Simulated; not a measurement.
# CoPtO2: other elements on the same sites

What happens to the structure of CoPtO2 under Co → Ir? Each swap replaces an element on all its sites; cell and atoms are relaxed again.

Method: DFT PBE, scalar-relativistic, plane waves, PAW.

1 further run of the same task is left out (set aside as unsound or not needed).

**1. Starting point**

Symmetry: R-3m, No. 166, trigonal system. The conventional cell has a = 2.855 Å, b = 2.855 Å, c = 17.883 Å, α = 90.00°, β = 90.00°, γ = 120.00°. Co (site symmetry -3m) has 6 O at 1.91 Å as nearest neighbours. Around Pt (site symmetry -3m) lie 2 O at 2.01 Å. O (site symmetry 3m) is surrounded by 3 Co at 1.91 Å and 1 Pt at 2.01 Å.

Coordinates:

```xyz
4
Lattice="1.4274 0.8241 5.9611 -1.4274 0.8241 5.9611 0.0000 -1.6482 5.9611" Properties=species:S:1:pos:R:3 pbc="T T T"
Co    0.0000    0.0000    8.9416
Pt    0.0000    0.0000    0.0000
O     0.0000    0.0000   15.8741
O     0.0000    0.0000    2.0091
```

It goes back to an entry of the Materials Project.

It is the result of an earlier relaxation at this level (volume 10.52 Å³/atom; gap on the mesh: none (metal)).

**2. Co → Ir: the starting cell**

The start of IrPtO2: fractional positions of relaxed CoPtO2, cell scaled by 1.024, a guess from tabulated radii. Atoms that may carry a moment start with parallel spins.

**3. Probe: one point at the start (IrPtO2)**

Input file input.yaml:

```yaml
crystal:
  lattice:
    - [1.4619645154, 0.8440656065, 6.1054538955]
    - [-1.4619645154, 0.8440656065, 6.1054538955]
    - [0.0, -1.688131213, 6.1054538955]
  atoms:
    - { symbol: Ir, position: [0.5, 0.5, 0.5], spin: 1.0 }
    - { symbol: Pt, position: [0.0, 0.0, 0.0] }
    - { symbol: O, position: [0.8876528272, 0.8876528272, 0.8876528272] }
    - { symbol: O, position: [0.1123471728, 0.1123471728, 0.1123471728] }
basis:
  ecutwfc: 420
kpoints:
  mp_grid: { grid: [6, 6, 6] }
hamiltonian:
  xc: pbe
scf:
  occupations: { method: gaussian, width: 0.1 }
  lower_state_search: "off"
output:
  forces: true
  stress: true
  eigenvalues: true
  populations: true
magnetization:
  spin_polarized: true
```

The run is started by

```bash
> dft run input.yaml --threads 1 --pin off --max-ram 2560MiB --backend cpu --events-out ev --progress --plain --runs-dir out
```

The log of the run, shortened:

```text
[...]
SCF converged after 16 iterations
Magnetization: -0.0000 μB (23.5000 up, 23.5000 down)
Absolute magnetization: 0.0000 μB (∫|ρ↑−ρ↓|, with the PAW one-centre terms)
Spin contamination: 0.0000 ħ² per cell (⟨S²⟩ above its minimum at these occupations)
Per-site moments (μB) at R_I (Å): [(2.0332536552354932e-7, 0.8082983164454359), (-9.746064289357603e-7, 0.8488389737274625), (-1.3467297044547676e-7, 0.8082983164454359), (-1.3467297020364356e-7, 0.8082983164454363)]
Free energy (F): -25588.748035 eV
[...]
E sigma→0 (E₀):  -25588.745893 eV
Entropy (-TS):   -0.004285 eV (-1.071 meV/atom)
Fermi energy:    18.608463 eV
[...]
--- Forces (eV/Å), atoms counted from 1 ---
  atom   1  Ir     0.00000000     0.00000000    -0.00000000
  atom   2  Pt    -0.00000000     0.00000000    -0.00000000
  atom   3  O      0.00000000    -0.00000000     2.46792792
  atom   4  O      0.00000000     0.00000000    -2.46792792
[...]
--- Stress (GPa, compression-positive) ---
       39.925171       0.000000      -0.000000
        0.000000      39.925171      -0.000000
       -0.000000      -0.000000      20.045120
  P = ⅓ Tr σ = 33.2985 GPa (332.985 kbar)
--- Band table (eV; the first three rows and the last of 64) ---
[...]
--- Löwdin populations: 4 sites ---
  site symbol       q [e]    m [muB]
     0     Ir     15.8911     0.0000
     1     Pt     17.6759    -0.0000
     2      O      6.6147    -0.0000
     3      O      6.6147    -0.0000
  spilling = 0.004331 (of n_electrons = 47.000000)
```

It took 6.4 s on 1 thread of Intel Xeon 6975P-C (Granite Rapids), shared host; peak memory 0.39 GiB.

Site by site:

| atom | Löwdin electrons |
| --- | --- |
| Ir1 | 15.89 |
| Pt2 | 17.68 |
| O3 | 6.61 |
| O4 | 6.61 |

The Löwdin counts miss 0.20 of the 47 electrons, which the atomic orbitals do not span, so they are no charges.

Read-out: pressure 33.3 GPa, largest force 2.47 eV/Å, gap on this mesh none (metal). With stress or forces this large, a rough relaxation on a coarse mesh goes ahead of the careful one.

[end of part 1 of 3]
